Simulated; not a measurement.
# NaCl (Fm-3m): from the first guess to the electronic structure, part 2 of 2

Task: find the zero-pressure cell of NaCl (Fm-3m) and describe its electrons.

DFT PBE, scalar-relativistic, plane waves, PAW.

## 6. The electronic structure

The COD cell was measured well above room temperature, so it is larger than a cold one.

The input, input.yaml:

```yaml
crystal:
  lattice:
    - [0.0, 2.8479480661, 2.8479480661]
    - [2.8479480661, 0.0, 2.8479480661]
    - [2.8479480661, 2.8479480661, 0.0]
  atoms:
    - { symbol: Na, position: [0.0, 0.0, 0.0] }
    - { symbol: Cl, position: [0.5, 0.5, 0.5] }
basis:
  ecutwfc: 420
  ecutrho_ratio: 4
kpoints:
  mp_grid: { grid: [10, 10, 10] }
  band_path:
    path:
      - [[0.0, 0.0, 0.0], [0.5, 0.0, 0.5], [0.625, 0.25, 0.625]]
      - [[0.375, 0.375, 0.75], [0.0, 0.0, 0.0], [0.5, 0.5, 0.5], [0.5, 0.25, 0.75], [0.5, 0.0, 0.5]]
    npoints: 14
hamiltonian:
  xc: pbe
scf:
  occupations: { method: gaussian, width: 0.05 }
  n_extra_bands: 11
output:
  forces: true
  stress: true
  eigenvalues: true
  populations: true
  dos: { projected: true, de: 0.02, nscf_kmesh: { grid: [15, 15, 15] } }
  bader: true
  write_density: true
  write_potential: true
  elf: true
  volumetric_format: npy
```

Command:

```bash
$ dft run input.yaml --threads 2 --pin off --max-ram 2662MiB --backend cpu --events-out ev --progress --plain --runs-dir out
```

The log of the run:

```text
Warning: RAYON_NUM_THREADS=2 ignored (pool sized by the plan → 2); use --threads N
scf.n_extra_bands = 11 over 8 filled bands (N_el = 16.0): the run solves 19 bands
Engine: dft, aarch64-unknown-linux-gnu
Pseudopotentials: kind: paw
Pseudopotential: Na, paw, valence charge 9, recommended cutoff 420 eV (normal), Na.paw
Pseudopotential: Cl, paw, valence charge 7, recommended cutoff 420 eV (normal), Cl.paw
Functional definition: PBE
  parameter kappa = 0.804
  parameter beta = 0.06672455060314922
  exchange = pbe_x(kappa = kappa, mu = beta*pi^2/3)
  correlation = pbe_c(beta = beta)
Crystal: 2 atoms, lattice volume = 46.198 Å³
Basis set: ecut = 420 eV, 893 PW (Γ), exchange–correlation on 54×54×54 points (8 copies of the dense FFT grid, shifted against one another)
Bands: 19, of which v1, the nominal top of the filled ones, is band 8 counted from 1 (7 counted from 0)
Symmetry: 48 space group operations
Space group: Fm-3m (ITA 225), of the structure as read, at distance tolerance 3.6e-5 Å
k-points: 47 of 1000
Non-local potential: Na, projectors of the file, l = 0: 3, l = 1: 2, l = 2: 1
Non-local potential: Cl, projectors of the file, l = 0: 2, l = 1: 2, l = 2: 2
PAW form: soft (Blöchl's): semilocal exchange-correlation on the pseudo side does not see the compensation charge
PAW one-centre angular grid: Na, 110 points (default); XC on 64 Gauss nodes
PAW one-centre angular grid: Cl, 110 points (default); XC on 64 Gauss nodes
Initial density: superposition of atomic densities (neutral atoms: chi_scale 0, normalization atom), corrected by the library's trained network
Initial wavefunctions: pseudopotential atomic-orbital guess
Functional: x = pbe(κ = 0.804, μ = 0.2195149727645171), c = pbe(β = 0.06672455060314922)
SCF iter   1: F=—  HF=-2569.554983 eV  |F-HF|=—  |Δ(HF+E_count)|=         —  Δρ=5.88e-4  dr2=1.95e-4  ethr=1.77e-3  ⟨swp⟩=5.6  Hψ=4767  notcnv=0  defer=18
preconditioner: auto → none  [insulator: Δε(μ)=4.993 eV  Ē_g=18.267 eV  σ=0.050 eV  W_gap=1.00  n_scr=14 (ndim 8)  ℏωp=15.5 eV  f_vac=0.036  D(μ)=0.00/eV (n_scr^D=0)  ε∞_Penn≈1.7]
SCF iter   2: F=—  HF=-2569.555064 eV  |F-HF|=—  |Δ(HF+E_count)|=   8.04e-5  Δρ=6.56e-4  dr2=2.98e-4  ethr=1.22e-6  ⟨swp⟩=2.0  Hψ=1646  notcnv=0  defer=103
SCF iter   3: F=—  HF=-2569.554984 eV  |F-HF|=—  |Δ(HF+E_count)|=   7.94e-5  Δρ=3.34e-4  dr2=7.86e-5  ethr=1.22e-6  ⟨swp⟩=1.8  Hψ=731  notcnv=0  defer=103
SCF iter   4: F=—  HF=-2569.555012 eV  |F-HF|=—  |Δ(HF+E_count)|=   2.73e-5  Δρ=9.61e-5  dr2=6.77e-6  ethr=4.91e-7  ⟨swp⟩=2.0  Hψ=779  notcnv=0  defer=103
iter 5 did not close the SCF: its close was put off for the readings that it lacked (scf_convergence_deferred on its scf_iter line)
SCF iter   5: F=-2569.555010 eV  HF=-2569.555010 eV  |F-HF|=1.32e-8  |Δ(HF+E_count)|=   1.78e-6  Δρ=7.98e-6  dr2=1.43e-8  ethr=4.23e-8  ⟨swp⟩=2.0  Hψ=835  notcnv=0  defer=103
SCF iter   6: F=-2569.555010 eV  HF=-2569.555010 eV  |F-HF|=4.68e-8  |Δ(HF+E_count)|=   1.85e-8  Δρ=9.57e-6  dr2=6.86e-8  ethr=8.91e-11  ⟨swp⟩=8.8  Hψ=5230  notcnv=0
SCF 1 converged in 6 iterations: F = -2569.555010 eV  dr2 = 6.86e-8
NSCF: frozen V_eff on 86 k-points
NSCF: frozen V_eff on 120 k-points
SCF converged after 6 iterations
Free energy (F): -2569.555010 eV
Harris-Foulkes:  -2569.555010 eV  (|F-HF|=4.68e-8)
Internal energy: -2569.555010 eV  (E = F + TS)
E sigma→0 (E₀):  -2569.555010 eV
Fermi energy:    3.382386 eV
--- Per-component energies (eV) ---
  E_band       = -238.324064
  E_kinetic    = 282.795595
  E_local      = -1544.166800  (includes V_loc(G=0)·N_el)
  E_nonlocal   = 143.522398
  E_hartree    = 544.763847
  E_xc         = -146.965708
  E_vxc        = -173.212811  (∫ρ·V_xc dr)
  E_paw        = -922.537604  (= ΣΔE_a)
  E_vpaw       = -36.794679  (= ΣTr[D̂ρ^β])
  E_aug_tail   = 0.000056  (compensation charges beyond the density's cutoff)
  E_ewald      = -926.966795
  E_smearing   = -0.000000  (= −TS)
  E_closure    = 0.000000  (closes the sum)
  Σ components = -2569.555010   (vs F -2569.555010, Δ=0.00e0)
--- Forces (eV/Å), atoms counted from 1 ---
  atom   1  Na    -0.00000000     0.00000000    -0.00000000
  atom   2  Cl     0.00000000    -0.00000000     0.00000000
  max |Σ_I F_I| component: 9.65e-30 eV/Å
--- Stress (GPa, compression-positive) ---
       -0.000041      -0.000000       0.000000
        0.000000      -0.000041       0.000000
        0.000000      -0.000000      -0.000041
  P = ⅓ Tr σ = -0.0000 GPa (-0.000 kbar)
--- Band table (eV; the first three rows and the last of 47) ---
  k-point 0: bands = ["-48.0836", "-19.9939", "-19.9939", "-19.9939", "-11.7075", "0.8844", "0.8844", "0.8844", "5.8798", "11.8887", "11.8887", "11.8887", "13.9229", "13.9229", "15.6603", "17.7105", "17.7105", "17.7105", "24.2552"]
  k-point 1: bands = ["-48.0836", "-19.9963", "-19.9941", "-19.9941", "-11.6797", "0.6496", "0.8595", "0.8595", "6.2012", "11.5182", "12.0138", "12.0138", "13.7370", "13.7370", "16.2952", "17.5656", "18.2203", "18.2203", "24.2542"]
  k-point 2: bands = ["-48.0834", "-20.0027", "-19.9945", "-19.9945", "-11.6057", "0.1225", "0.7957", "0.7957", "6.9426", "10.9529", "12.1782", "12.1782", "13.6538", "13.6538", "16.5248", "18.4948", "19.4577", "19.4577", "22.3684"]
  k-point 46: bands = ["-48.0828", "-20.0078", "-20.0046", "-20.0026", "-11.3428", "-0.3928", "-0.0842", "0.1842", "9.3784", "10.0125", "10.9437", "12.3257", "15.9852", "16.6362", "16.7400", "17.3991", "19.6791", "22.0057", "22.6944"]
--- Löwdin populations: 2 sites ---
  site symbol       q [e]
     0     Na      8.2978
     1     Cl      7.6658
  spilling = 0.002277 (of n_electrons = 16.000000)
--- Bader charges: 2 sites ---
  site symbol  charge [e]  shift [e]
     0     Na      0.8718     0.0002
     1     Cl     -0.8718     0.0002
  estimated error of the sums over rays = 5.8e-5 e
```

Wall time 6 s (2 threads of Arm Neoverse V2, shared host); peak memory 0.31 GiB.

Read off: volume 23.099 Å³/atom, pressure 0.00 GPa, mesh gap 5.00 eV.

Levels next to the Fermi level at the named points, in eV from the valence-band top:

```tsv
point	filled	empty
Γ	0.00 0.00 0.00	5.00
X	-1.58 -0.57 -0.57	7.43 8.07
U	-1.34 -1.06 -0.47	8.15 8.92
K	-1.34 -1.06 -0.47	8.15 8.92
L	-1.83 -0.25 -0.25	7.21
W	-1.13 -1.13 -0.71	8.68
```


Highest filled and lowest empty level along the path:

```tsv
distance (1/Å)	highest filled (eV)	lowest empty (eV)
0.00	0.00	5.00
0.24	-0.07	5.48
0.47	-0.24	6.56
0.71	-0.42	7.44
0.95	-0.54	7.49
1.13	-0.57	7.43
1.21	-0.56	7.51
1.30	-0.54	7.67
1.38	-0.52	7.86
1.47	-0.48	8.07
1.58	-0.43	8.37
1.83	-0.28	8.29
2.08	-0.14	7.12
2.33	-0.05	5.88
2.58	0.00	5.06
2.80	-0.01	5.17
3.00	-0.07	5.88
3.21	-0.15	6.69
3.41	-0.22	7.12
3.62	-0.25	7.21
3.79	-0.27	7.43
3.95	-0.35	8.00
4.12	-0.48	8.73
4.29	-0.65	8.73
4.44	-0.71	8.65
4.56	-0.69	8.34
4.67	-0.64	7.93
4.79	-0.60	7.60
4.91	-0.57	7.44
```

Counts of states by energy window, in eV from the valence-band top:

```tsv
from	to	total	Cl 3p	Na 3s
-7	-6	0.00	0.00	0.00
-6	-5	0.00	0.00	0.00
-5	-4	0.00	0.00	0.00
-4	-3	0.00	0.00	0.00
-3	-2	0.00	0.00	0.00
-2	-1	2.03	1.84	0.17
-1	0	3.97	3.92	0.02
0	1	0.00	0.00	0.00
1	2	0.00	0.00	0.00
2	3	0.00	0.00	0.00
3	4	0.00	0.00	0.00
4	5	0.00	0.00	0.00
5	6	0.08	0.01	0.06
6	7	0.24	0.03	0.17
7	8	0.97	0.06	0.55
```

The projection uses the shells of the potentials' files: it has no valence p orbitals on Na, so such weight is missing from the shares.

Axes a, b and c in the maps are those of this run's conventional cell (a, b, c = 5.696, 5.696, 5.696 Å).

Density in a lattice plane of the grid's cell (edges 5.70 and 5.70 Å, at 0.000 of the third edge), which holds Na and Cl.

Ten even steps from ' ' (0.01 e/Å³) to '@' (20.73 e/Å³):
```
**==..                                      ..==
..                                              
                                                
                                                
                                                
                                                
                                                
                        ..                      
                    ..==**==..                  
                    --##@@##--                  
                    ..==**==..                  
                        ..                      
                                                
                                                
                                                
                                                
                                                
..                                              
**==..                                      ..==
@@##--                                      --##
```
Columns run along the first of these edges and rows up along the second, over one cell in 24 and 20 even steps from the bottom left corner. Atoms in the plane (fractional): Na at (0.00, 0.00), Na at (0.50, 0.50), Cl at (0.00, 0.50), Cl at (0.50, 0.00).

ELF in the same plane.

Ten even steps from ' ' (0.01) to '@' (0.87):
```
==++**==    ==%%@@@@@@##++##@@@@@@%%==    ==**++
##**++..    --##@@@@@@@@@@@@@@@@@@##--    ..++##
::::..      ::++%%@@@@@@@@@@@@@@%%++::      ..::
              ::++##%%@@@@@@%%##++::            
======--..      ..--==========--..      ..--====
@@@@%%##++::                          ::++##%%@@
@@@@@@@@%%++::      ..::::::..      ::++%%@@@@@@
@@@@@@@@@@##--    ..++**####++..    --##@@@@@@@@
++##@@@@@@%%==    ==**++==++**==    ==%%@@@@@@##
..==%%@@@@%%==    ++**--..--**++    ==%%@@@@%%==
++##@@@@@@%%==    ==**++==++**==    ==%%@@@@@@##
@@@@@@@@@@##--    ..++####**++..    --##@@@@@@@@
@@@@@@@@%%++::      ..::::::..      ::++%%@@@@@@
@@@@%%##++::                          ::++##%%@@
======--..      ..--==========--..      ..--====
              ::++##%%@@@@@@%%##++::            
::::..      ::++%%@@@@@@@@@@@@@@%%++::      ..::
####++..    --##@@@@@@@@@@@@@@@@@@##--    ..++**
==++**==    ==%%@@@@@@##++##@@@@@@%%==    ==**++
..--**++    ==%%@@@@%%==..==%%@@@@%%==    ++**--
```
Columns run along the first of these edges and rows up along the second, over one cell in 24 and 20 even steps from the bottom left corner. Atoms in the plane (fractional): Na at (0.00, 0.00), Na at (0.50, 0.50), Cl at (0.00, 0.50), Cl at (0.50, 0.00).

Both are smooth fields of the valence electrons: close to the nuclei they are not physical.

The highest ELF values outside the cores: 0.87 in the shell around Cl, 0.8 Å from Cl.

## 7. Outcome

This closing draws on all 2 parts. Changes of volume or cell count from the first structure of part 1.

```
                     quantity                                                                      value
                  space group                                                            Fm-3m (No. 225)
            conventional cell  a = 5.696 Å, b = 5.696 Å, c = 5.696 Å, α = 90.00°, β = 90.00°, γ = 90.00°
                       volume                                                             23.099 Å³/atom
                     pressure                                                                   0.00 GPa
                          gap                                                5.00 eV on the path, direct
                Bader charges                                                       Na +0.87; Cl -0.87 e
highest ELF outside the cores                                                  0.87, about 0.8 Å from Cl
```

From the first run shown, the volume went from 22.93 to 23.10 Å³/atom (+0.7 %) in 3 runs, where the pressure is zero within 0.01 GPa. The valence top lies at Γ and the conduction bottom at Γ, 5.00 eV higher: a direct gap; the top 0.3 eV of the valence band is led by Cl 3p (100 % of the projected weight), the lowest 2 eV of the conduction band by Na 3s (75 % of the projected weight). It is the Kohn-Sham gap of a semilocal functional; such gaps usually fall short of measured ones. Na gives up the most charge, +0.87 e by Bader's partition.
